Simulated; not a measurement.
**ZrB: density of states with PBE**

ZrB:

```
Zr B
1.0
     0.00000    2.32500    2.32500
     2.32500    0.00000    2.32500
     2.32500    2.32500    0.00000
Zr B
1 1
Direct
  0.00000 0.00000 0.00000
  0.50000 0.50000 0.50000
```

| Quantity | Value |
| --- | --- |
| Program | unnamed code |
| Task | density of states |
| Functional | PBE |
| Potentials or basis | PseudoDojo stringent |
| Cutoff | 1034 eV |
| Density cutoff | 4136 eV |
| k mesh | 10 × 10 × 10 |
| Occupations | gaussian, width 0.05 eV |
| Spin | spin-orbit coupling, no magnetisation |
| Driver | chain |

```yaml
Pressure: 34.6 GPa
Band_gap_on_the_k_mesh: none (metal or under the smearing width)
Density_of_states_at_the_Fermi_level: 1.06 states/eV per cell
```

Levels at points of the mesh, in eV from the Fermi level:
| k point | band 13 | band 14 | band 15 | band 16 | band 17 | band 18 | band 19 | band 20 |
| --- | --- | --- | --- | --- | --- | --- | --- | --- |
| (0.00, 0.00, 0.00) | 1.92 | 1.92 | 1.99 | 1.99 | 3.73 | 3.73 | 3.73 | 3.73 |
| (0.00, 0.00, -0.50) | -1.42 | -1.42 | -1.40 | -1.40 | 5.78 | 5.78 | 5.79 | 5.79 |
| (0.00, -0.50, -0.50) | -0.31 | -0.31 | 2.48 | 2.48 | 2.63 | 2.63 | 5.50 | 5.50 |

States per cell in windows of 0.5 eV (zero at the Fermi level; states under -8 eV left out):
```tsv
from (eV)	total
-8.0	0.05
-7.5	0.08
-7.0	0.12
-6.5	0.37
-6.0	0.49
-5.5	0.54
-5.0	0.28
-4.5	0.07
-4.0	0.05
-3.5	0.18
-3.0	0.39
-2.5	0.46
-2.0	0.44
-1.5	0.83
-1.0	1.95
-0.5	0.73
0.0	0.40
0.5	0.28
1.0	0.19
1.5	0.15
2.0	0.24
2.5	0.34
3.0	0.36
3.5	0.38
4.0	0.43
4.5	0.49
5.0	0.56
5.5	0.83
6.0	0.52
6.5	0.42
7.0	0.37
7.5	0.00
```

Run time: 17 s on 2 threads of Arm Neoverse V2 (shared host), peak memory 0.57 GiB.

Caveat: the pressure on the cell as given is tens of GPa.
